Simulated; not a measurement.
# MoH4 (septet): the correlation ladder at a displaced geometry (v2), def2-SVP, part 2 of 2

Gaussian basis; def2-SVP, core rule «outside noble gas», up to 4 orbitals frozen. Earlier steps stand in the parts before.

## 7. CCSDT(Q) on UHF

File in.yaml:

```yaml
crystal:
  periodic: [false, false, false]
  atoms:
    - {symbol: Mo, position_ang: [0.003695, 0.001950, 0.000450]}
    - {symbol: H, position_ang: [-0.161179, 1.291324, 1.283344]}
    - {symbol: H, position_ang: [-0.083859, -1.293400, 1.284863]}
    - {symbol: H, position_ang: [-0.002150, 1.193931, -1.258923]}
    - {symbol: H, position_ang: [-0.104509, -1.377502, -1.352106]}
basis:
  gaussian: {orbitals: def2-SVP}
magnetization: {spin_polarized: true, initial_magnetization: 6}
correlation: {method: ccsdt_q, electrons: outside_noble_gas}
```

Command:

```bash
> dft run in.yaml --threads 1 --pin off --events-out ev --progress --plain --max-ram 2393MiB
```

Standard output (excerpt; [...] marks lines left out):

```text
Functional definition: HF
  name "HF"
  cite "Fock, Z. Phys. 61, 126 (1930) doi:10.1007/BF01340294"
  parent pbe
[...]
960 factors; integrals over basis functions are off by at most 2.2e-7 eV
[...]
mean field -1894.17092927 eV, -69.6094977354 hartree, gradient 2.8e-6 eV, S^2 12.017089; 9 other end points of the search recorded, 0 dependent functions left out
determinant -1894.17092927 eV, -69.6094977354 hartree, with singles and doubles -1898.51691663 eV, -69.7692098252 hartree
determinant -1893.92939788 eV, -69.6006216206 hartree, with singles and doubles -1897.42014334 eV, -69.7289041501 hartree
determinant -1893.74822183 eV, -69.5939635236 hartree, with singles and doubles -1898.72559200 eV, -69.7768785036 hartree
determinant -1893.62941893 eV, -69.5895975976 hartree, with singles and doubles -1897.14069310 eV, -69.7186345434 hartree
[...]
determinant -1893.57112007 eV, -69.5874551540 hartree, with singles and doubles -1898.08009002 eV, -69.7531567433 hartree
determinant -1893.41539265 eV, -69.5817322770 hartree, with singles and doubles -1897.31891974 eV, -69.7251842516 hartree
determinant -1894.17092927 eV, -69.6094977354 hartree, with singles and doubles -1898.65231901 eV, -69.7741857709 hartree
determinant -1893.74822183 eV, -69.5939635236 hartree, with singles and doubles -1898.71124424 eV, -69.7763512330 hartree
4 core orbitals not correlated: weight in the atoms' cores, before any rotation towards them, 0.999 or more for the frozen orbitals, at most 0.001 for the correlated occupied ones
reference -1894.17092927 eV, -69.6094977354 hartree; 8, 2 occupied and 39, 45 virtual orbitals, 960 factors
second order -3.42662476 eV of doubles, -0.00000000 eV of singles
cycle   1  -3.80920226 eV  change   -3.8e-1 eV  update   1.1e-1
[...]
cycle  29  -4.76077550 eV  change   -3.8e-7 eV  update   2.0e-7
perturbative correction -0.01635777 eV, -0.0006011368 hartree
Total energy: -1898.94806253 eV, -69.7850541447 hartree
```

It took 76 s on 1 thread of Arm Neoverse V2, shared host; peak memory 0.46 GiB.

From the report: ⟨S²⟩ of the determinant 12.017 (pure septet: 12.00); correlation -4.7771 eV; T1 0.126; largest double amplitude 0.06.

## 8. CASSCF and MRCISD+Q, 10 electrons in 10 orbitals

Edit in.yaml of step 7 so:

```diff
@@ -10,3 +10,3 @@
   gaussian: {orbitals: def2-SVP}
-magnetization: {spin_polarized: true, initial_magnetization: 6}
-correlation: {method: ccsdt_q, electrons: outside_noble_gas}
+magnetization: {spin_polarized: false, initial_magnetization: 6}
+correlation: {method: fic_mrcisd_q, electrons: outside_noble_gas, active_space: {window: {electrons: 10, orbitals: 10}, shells: [{species: H, l: s, shell: 1}, {species: Mo, l: s, shell: 5}, {species: Mo, l: d, shell: 4}]}}
```

The command is unchanged.

Standard output (excerpt; [...] marks lines left out):

```text
Functional definition: HF
  name "HF"
  cite "Fock, Z. Phys. 61, 126 (1930) doi:10.1007/BF01340294"
  parent pbe
[...]
960 factors; integrals over basis functions are off by at most 2.2e-7 eV
[...]
mean field -1894.02528802 eV, -69.6041455181 hartree, gradient 3.3e-6 eV, S^2 12.000000; 5 other end points of the search recorded, 0 dependent functions left out
reference -1894.02528802 eV, -69.6041455181 hartree; 12, 6 occupied and 39, 45 virtual orbitals, 960 factors
state -1895.19774941 eV, -69.6472326797 hartree
contracted CI cycle   1: correlation 0.00000000 eV, 0.0000000000 hartree, residual 1.45e1 eV
contracted CI cycle   2: correlation -3.07953806 eV, -0.1131709362 hartree, residual 2.43e0 eV
contracted CI cycle   3: correlation -3.19175417 eV, -0.1172948023 hartree, residual 5.79e-1 eV
contracted CI cycle   4: correlation -3.19912161 eV, -0.1175655506 hartree, residual 1.60e-1 eV
contracted CI cycle   5: correlation -3.19963290 eV, -0.1175843401 hartree, residual 4.64e-2 eV
contracted CI cycle   6: correlation -3.19968211 eV, -0.1175861486 hartree, residual 1.51e-2 eV
contracted CI cycle   7: correlation -3.19968702 eV, -0.1175863293 hartree, residual 4.54e-3 eV
contracted CI cycle   8: correlation -3.19968746 eV, -0.1175863455 hartree, residual 1.37e-3 eV
state -1895.19774941 eV, -69.6472326797 hartree; corrected -1898.61619237 eV, -69.7728581413 hartree
Total energy: -1898.61619237 eV, -69.7728581413 hartree
Checks for a lower state left out: starts, orbital_swaps
```

Wall time 10 s (1 thread of Arm Neoverse V2, shared host); peak memory 0.84 GiB.

From the report: 2,025 determinants; active occupations 1.96, 1.94, 1.01, 1.00, 1.00, 1.00, 1.00, 1.00, 0.06, 0.03.

## 9. CASSCF and MRCISD+Q(relaxed), 10 electrons in 10 orbitals

Edit in.yaml of step 8 so:

```diff
@@ -11,2 +11,2 @@
 magnetization: {spin_polarized: false, initial_magnetization: 6}
-correlation: {method: fic_mrcisd_q, electrons: outside_noble_gas, active_space: {window: {electrons: 10, orbitals: 10}, shells: [{species: H, l: s, shell: 1}, {species: Mo, l: s, shell: 5}, {species: Mo, l: d, shell: 4}]}}
+correlation: {method: fic_mrcisd_q_relaxed, electrons: outside_noble_gas, active_space: {window: {electrons: 10, orbitals: 10}, shells: [{species: H, l: s, shell: 1}, {species: Mo, l: s, shell: 5}, {species: Mo, l: d, shell: 4}]}}
```

The command is unchanged.

Standard output (excerpt; [...] marks lines left out):

```text
Functional definition: HF
  name "HF"
  cite "Fock, Z. Phys. 61, 126 (1930) doi:10.1007/BF01340294"
  parent pbe
[...]
960 factors; integrals over basis functions are off by at most 2.2e-7 eV
[...]
mean field -1894.02528802 eV, -69.6041455181 hartree, gradient 3.3e-6 eV, S^2 12.000000; 5 other end points of the search recorded, 0 dependent functions left out
reference -1894.02528802 eV, -69.6041455181 hartree; 12, 6 occupied and 39, 45 virtual orbitals, 960 factors
state -1895.19774941 eV, -69.6472326797 hartree
contracted CI cycle   1: correlation 0.00000000 eV, 0.0000000000 hartree, residual 1.45e1 eV
contracted CI cycle   2: correlation -3.07953806 eV, -0.1131709362 hartree, residual 2.67e0 eV
contracted CI cycle   3: correlation -3.24414248 eV, -0.1192200373 hartree, residual 1.32e0 eV
contracted CI cycle   4: correlation -3.28870827 eV, -0.1208577998 hartree, residual 7.10e-1 eV
contracted CI cycle   5: correlation -3.30609099 eV, -0.1214966030 hartree, residual 4.16e-1 eV
contracted CI cycle   6: correlation -3.31103856 eV, -0.1216784229 hartree, residual 2.24e-1 eV
contracted CI cycle   7: correlation -3.31228124 eV, -0.1217240903 hartree, residual 1.02e-1 eV
contracted CI cycle   8: correlation -3.31251536 eV, -0.1217326942 hartree, residual 4.12e-2 eV
contracted CI cycle   9: correlation -3.31255960 eV, -0.1217343200 hartree, residual 1.99e-2 eV
contracted CI cycle  10: correlation -3.31257143 eV, -0.1217347545 hartree, residual 1.10e-2 eV
contracted CI cycle  11: correlation -3.31257499 eV, -0.1217348854 hartree, residual 5.95e-3 eV
contracted CI cycle  12: correlation -3.31257591 eV, -0.1217349193 hartree, residual 3.03e-3 eV
contracted CI cycle  13: correlation -3.31257614 eV, -0.1217349278 hartree, residual 1.44e-3 eV
state -1895.19774941 eV, -69.6472326797 hartree; corrected -1898.76530737 eV, -69.7783380164 hartree
Total energy: -1898.76530737 eV, -69.7783380164 hartree
Checks for a lower state left out: starts, orbital_swaps
```

It took 14 s on 1 thread of Arm Neoverse V2, shared host; peak memory 0.85 GiB.

From the report: 2,025 determinants; active occupations 1.96, 1.94, 1.01, 1.00, 1.00, 1.00, 1.00, 1.00, 0.06, 0.03.

## 10. CASSCF and NEVPT2, 10 electrons in 10 orbitals

Edit in.yaml of step 9 so:

```diff
@@ -11,2 +11,2 @@
 magnetization: {spin_polarized: false, initial_magnetization: 6}
-correlation: {method: fic_mrcisd_q_relaxed, electrons: outside_noble_gas, active_space: {window: {electrons: 10, orbitals: 10}, shells: [{species: H, l: s, shell: 1}, {species: Mo, l: s, shell: 5}, {species: Mo, l: d, shell: 4}]}}
+correlation: {method: sc_nevpt2, electrons: outside_noble_gas, active_space: {window: {electrons: 10, orbitals: 10}, shells: [{species: H, l: s, shell: 1}, {species: Mo, l: s, shell: 5}, {species: Mo, l: d, shell: 4}]}}
```

Launched as before.

Standard output:

```text
Functional definition: HF
  name "HF"
  cite "Fock, Z. Phys. 61, 126 (1930) doi:10.1007/BF01340294"
  parent pbe
  exchange = exact_x
  correlation = 0
960 factors; integrals over basis functions are off by at most 2.2e-7 eV
mean field evaluation 1: about -1892.2397 eV, gradient 1.0e1 eV
mean field evaluation 2: about -1892.4600 eV, gradient 1.0e1 eV
mean field evaluation 4: about -1893.3181 eV, gradient 3.9e0 eV
mean field evaluation 8: about -1893.1599 eV, gradient 3.4e0 eV
mean field evaluation 16: about -1894.0253 eV, gradient 2.3e-5 eV
mean field evaluation 32: about -1893.3617 eV, gradient 5.0e0 eV
mean field -1894.02528802 eV, -69.6041455181 hartree, gradient 3.3e-6 eV, S^2 12.000000; 5 other end points of the search recorded, 0 dependent functions left out
reference -1894.02528802 eV, -69.6041455181 hartree; 12, 6 occupied and 39, 45 virtual orbitals, 960 factors
state -1895.19774941 eV, -69.6472326797 hartree
state -1895.19774941 eV, -69.6472326797 hartree; corrected -1897.85613369 eV, -69.7449264999 hartree
Total energy: -1897.85613369 eV, -69.7449264999 hartree
Checks for a lower state left out: starts, orbital_swaps
```

Wall time 2.9 s (1 thread of Arm Neoverse V2, shared host).

From the report: 2,025 determinants; active occupations 1.96, 1.94, 1.01, 1.00, 1.00, 1.00, 1.00, 1.00, 0.06, 0.03.

## 11. How many determinants matter

Natural occupations of the CASSCF valence state about the gap (report; correlated orbitals 1 to 10): 1.960, 1.939, 1.005, 1.003, 1.000, 1.000, 1.000, 0.999, 0.062, 0.033. The count of effectively unpaired electrons, Σ n²(2 − n)², is 6.04; a single determinant of this spin has 6.

## 12. The ladder

No level here is safe as a reference; RCCSDT(Q) serves as a yardstick only. Rows without a time come out of other runs: HF, MP2 and CCSD of CCSD(T), CCSDT of CCSDT(Q), CASSCF and MRCISD of the multireference runs.

Differences are taken before rounding.

| method | energy from the lowest RHF (kcal/mol) | from RCCSDT(Q) (kcal/mol) | time |
| --- | --- | --- | --- |
| UHF | -3.36 | +109.13 |  |
| RMP2 | -88.85 | +23.63 |  |
| UMP2 | -82.38 | +30.10 |  |
| CISD | -97.31 | +15.17 | 18 s |
| RCCSD | -106.87 | +5.62 |  |
| UCCSD | -106.70 | +5.78 |  |
| RCCSD(T) | -111.44 | +1.04 | 13 s |
| UCCSD(T) | -111.74 | +0.74 | 8.5 s |
| RCCSDT | -112.14 | +0.35 |  |
| UCCSDT | -113.15 | -0.66 |  |
| RCCSDT(Q) | -112.48 | 0 | 95 s |
| UCCSDT(Q) | -113.52 | -1.04 | 76 s |
| CASSCF valence | -27.04 | +85.44 |  |
| NEVPT2 valence | -88.34 | +24.14 | 2.9 s |
| MRCISD valence | -100.83 | +11.66 |  |
| MRCISD+Q valence | -105.87 | +6.61 | 10 s |
| MRCISD+Q(relaxed) valence | -109.31 | +3.17 | 14 s |

Among the levels timed on like hardware and quicker than the yardstick, those that no quicker one beats, quickest first: NEVPT2 valence (2.9 s, +24.14 kcal/mol); UCCSD(T) (8.5 s, +0.74 kcal/mol).

Left out of the table: RHF (another determinant or state than the rows shown).

The program flags RCCSD(T), RCCSDT(Q) as in doubt (see the logs), so the zero of the table is itself unsure.

## 13. Results

This closing draws on all 2 parts.

```
                                quantity            value
          RCCSDT(Q) below the RHF energy       -4.8778 eV
                     RMP2 from RCCSDT(Q)  +23.63 kcal/mol
                     UMP2 from RCCSDT(Q)  +30.10 kcal/mol
                    RCCSD from RCCSDT(Q)   +5.62 kcal/mol
                 RCCSD(T) from RCCSDT(Q)   +1.04 kcal/mol
                 UCCSD(T) from RCCSDT(Q)   +0.74 kcal/mol
                UCCSDT(Q) from RCCSDT(Q)   -1.04 kcal/mol
           NEVPT2 valence from RCCSDT(Q)  +24.14 kcal/mol
         MRCISD+Q valence from RCCSDT(Q)   +6.61 kcal/mol
MRCISD+Q(relaxed) valence from RCCSDT(Q)   +3.17 kcal/mol
                           T1 diagnostic            0.052
          effectively unpaired electrons             6.04
```

In words: RCCSD(T) misses by +1.04 kcal/mol, 0.9 % of the correlation energy. The occupations are near whole numbers, but T1 = 0.052 shows that the orbitals relax strongly. Coupled cluster took another determinant than the lowest Hartree-Fock one. Warnings: coupled cluster took another determinant than the lowest; large T1 diagnostic.
